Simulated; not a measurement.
Runs of the program on KPbO3. The structure is cubic, space group Pm-3m (No. 221). The conventional cell has a = 4.361 Å, b = 4.361 Å, c = 4.361 Å, α = 90.00°, β = 90.00°, γ = 90.00°. Pb (site symmetry m-3m) is surrounded by 6 O at 2.18 Å. K (site symmetry m-3m) has 12 O at 3.08 Å as nearest neighbours. O (site symmetry 4/mmm) is surrounded by 2 Pb at 2.18 Å. The cell comes from a database or a generator and needn't be the stable form of this composition.

```tsv
task	level	spin	cell	cutoff (eV)	points for each segment of the path	gap on the mesh (eV)	pressure (GPa)
band structure	PBEsol	SOC, no magnetisation	as given	420	14	none	-4.5
band structure	r2SCAN	off	as given	500	14	none	-5.2
band structure	LDA	off	as given	420	14	none	(a)
density of states	PBEsol	off	as given	420	-	none	-4.2
relaxation of cell and atoms	LDA	off	relaxed	420	-	none	0.0
```

Alike in all rows: potentials or basis built-in PAW; k mesh 6 × 6 × 6; smearing fermi-dirac 0.05 eV.

Estimate the missing entries.

(a) -7.5.

Caveats: the PAW data sets come from PBE, with cores solved anew for the run's functional, which leaves a small shift of forces and pressure; an odd number of electrons without spin polarisation forces a metal (some runs); a magnetic or distorted state may lie lower (some runs); spin-orbit coupling is left out, which moves the levels of the heavy elements (some runs); the plane-wave basis is chosen anew once the cell has moved, so the energies of steps on either side of that aren't comparable (some runs).

A k mesh can miss the band edges, and rows without SOC leave out spin-orbit coupling on Pb.

A gap of «none» marks a metal or a gap under the smearing width.

Cost: 5 timed runs behind this (inputs of 5 atoms) took 4.6 to 61 s of wall time each (median 14 s), on 2 threads of Intel Xeon at 2.5 GHz (Skylake/Cascade Lake). Of these: LDA band structure, 13 s; r2SCAN band structure, 14 s; LDA cell relaxation, 21 s; PBEsol band structure with spin-orbit coupling, 61 s. Each time covers all that its run computed. The hosts were shared, so the times are rough. The program was a development build.
